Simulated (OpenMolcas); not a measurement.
# Au⁵⁺ among point charges: CASSCF and CASPT2 levels and susceptibility

Aim: the splitting of the states of Au⁵⁺ in the field of 3 point charges, its lowest levels with spin-orbit coupling and its magnetic susceptibility.

Method: state-averaged CASSCF and CASPT2, spin-orbit coupling by RASSI with atomic mean-field integrals. Code: OpenMolcas 26.06.

**1. The system**

- Species: Au⁵⁺ (gold, Z = 79, 74 electrons)
- Basis: ANO-RCC-VDZP [7s6p4d2f], 59 functions
- Scalar Hamiltonian: DKH2, point nucleus
- Inactive shells: 1s 2s 2p 3s 3p 3d 4s 4p 4d 4f 5s 5p
- Active space: 6 electrons in 5 orbitals (5d)
- Some configurations of this space: 5d6
- Orbitals: optimised for each spin and parity, averaged over all roots

The outer shells:

5d6
```
5d [↑↓][↑ ][↑ ][↑ ][↑ ]
```

The ion sits among 3 point charges of -2 e arranged as a planar triangle (D3h), 2.14 Å from the ion.

The work runs as a chain of OpenMolcas steps in one folder; each step below is one input file. Labels, J, g values, rates, χT and fits are worked out afterwards by a script from the matrices that RASSI stores.

**2. One- and two-electron integrals**

Contents of a.inp:

```
&GATEWAY
Coord
1

Au 0.0 0.0 0.0
Basis=ANO-RCC-VDZP
Group=NoSym
NoMove
AngMom=0.0 0.0 0.0
AMFI
XField
3 Angstrom 0
2.140000 0.000000 0.000000 -2.000000
-1.070000 1.853294 0.000000 -2.000000
-1.070000 -1.853294 0.000000 -2.000000
&SEWARD
```

The run is started by

```
> OMP_NUM_THREADS=1 MOLCAS_MEM=1689 MOLCAS_PROJECT=a pymolcas a.inp > a.log
```

Log:

```text
Basis set label: AU.ANO-RCC...7S6P4D2F.

      Electronic valence basis set:
      ------------------
      Associated Effective Charge  79.000000 au
      Associated Actual Charge     79.000000 au
      Nuclear Model: Point charge

      Shell  nPrim  nBasis  Cartesian Spherical Contaminant
         s      24       7        X
         p      21       6        X
         d      15       4                 X
         f      11       2                 X
                  Relativistic Douglas-Kroll-Hess integrals:
                    - DKH order of Hamiltonian: 2
                    - DKH order of Properties : 0
                  Atomic mean-field integrals
```

**3. CASSCF: quintets, 5 roots**

Contents of a.inp:

```
&RASSCF
FileOrb=start.orb
Symmetry=1
Spin=5
nActEl=6 0 0
Inactive=34
Ras2=5
CIRoot=5 5 1
SDav=5
CIMx=300
Iter=120 100
PrWF=0.3
OrbListing=Nothing
MaxOrb=0
>>> COPY $Project.JobIph JOB001
```

start.orb holds the contracted functions of the basis, ordered by shell, or the orbitals of the step before.

Log (excerpt; [...] marks lines left out):

```text
[...]
      Number of active orbitals                  5
[...]
      Spin quantum number                      2.0
[...]
      Active orbitals                            5
[...]
      Number of CSFs                             5
      Number of root(s) required                 5
[...]
      Convergence after  8 iterations
[...]
      Natural orbitals and occupation numbers for root  1
      sym 1:   1.000000   1.000000   2.000000   1.000000   1.000000
      Natural orbitals and occupation numbers for root  2
      sym 1:   1.000000   2.000000   1.000000   1.000000   1.000000
      Natural orbitals and occupation numbers for root  3
      sym 1:   1.000000   2.000000   1.000000   1.000000   1.000000
::    RASSCF root number  1 Total energy: -18995.10918197
::    RASSCF root number  2 Total energy: -18995.10002769
::    RASSCF root number  3 Total energy: -18995.10002769
::    RASSCF root number  4 Total energy: -18995.05954063
::    RASSCF root number  5 Total energy: -18995.05954063
```

**4. CASSCF: triplets, 45 roots**

Contents of a.inp:

```
&RASSCF
FileOrb=start.orb
Symmetry=1
Spin=3
nActEl=6 0 0
Inactive=34
Ras2=5
CIRoot=45 45 1
SDav=45
CIMx=300
Iter=120 100
PrWF=0.3
OrbListing=Nothing
MaxOrb=0
>>> COPY $Project.JobIph JOB002
```

The run is started by

```
> OMP_NUM_THREADS=1 MOLCAS_MEM=1689 MOLCAS_PROJECT=a pymolcas a.inp > a.log
```

Log (excerpt; [...] marks lines left out):

```text
[...]
      Number of active orbitals                  5
[...]
      Spin quantum number                      1.0
[...]
      Active orbitals                            5
[...]
      Number of CSFs                            45
      Number of root(s) required                45
[...]
      Convergence after  7 iterations
[...]
      Natural orbitals and occupation numbers for root  1
      sym 1:   0.819183   1.344845   1.671944   1.344845   0.819183
      Natural orbitals and occupation numbers for root  2
      sym 1:   0.819458   1.343684   1.673716   1.343684   0.819458
      Natural orbitals and occupation numbers for root  3
      sym 1:   0.250000   1.822474   1.004111   1.822626   1.100790
::    RASSCF root number  1 Total energy: -18995.01148296
::    RASSCF root number  2 Total energy: -18995.01146106
::    RASSCF root number  3 Total energy: -18995.01045699
[...]
::    RASSCF root number 27 Total energy: -18994.95185812
::    RASSCF root number 28 Total energy: -18994.95185812
::    RASSCF root number 29 Total energy: -18994.94890315
::    RASSCF root number 30 Total energy: -18994.94890315
```

**5. Reference wave functions, singlets, 50 roots**

Contents of a.inp:

```
&RASSCF
FileOrb=start.orb
Symmetry=1
Spin=1
nActEl=6 0 0
Inactive=34
Ras2=5
CIRoot=50 50 1
SDav=50
CIMx=300
Iter=120 100
PrWF=0.3
OrbListing=Nothing
MaxOrb=0
>>> COPY $Project.JobIph JOB003
```

Log (excerpt; [...] marks lines left out):

```text
[...]
      Number of active orbitals                  5
[...]
      Spin quantum number                      0.0
[...]
      Active orbitals                            5
[...]
      Number of CSFs                            50
      Number of root(s) required                50
[...]
      Convergence after  6 iterations
[...]
      Natural orbitals and occupation numbers for root  1
      sym 1:   0.999998   1.000003   1.999998   1.000003   0.999998
      Natural orbitals and occupation numbers for root  2
      sym 1:   1.000000   1.000000   2.000000   1.000000   1.000000
      Natural orbitals and occupation numbers for root  3
      sym 1:   0.845600   1.587242   1.360779   1.360779   0.845601
::    RASSCF root number  1 Total energy: -18994.96739856
::    RASSCF root number  2 Total energy: -18994.96739841
::    RASSCF root number  3 Total energy: -18994.95857850
[...]
::    RASSCF root number 27 Total energy: -18994.90386976
::    RASSCF root number 28 Total energy: -18994.90340257
::    RASSCF root number 29 Total energy: -18994.90340257
::    RASSCF root number 30 Total energy: -18994.87537888
```

[end of part 1 of 2]

Of two timed runs behind this, the shorter needed 18 s of wall time and the longer 22 s, on one thread of Arm Neoverse V2. The hosts were shared, so the times are rough.
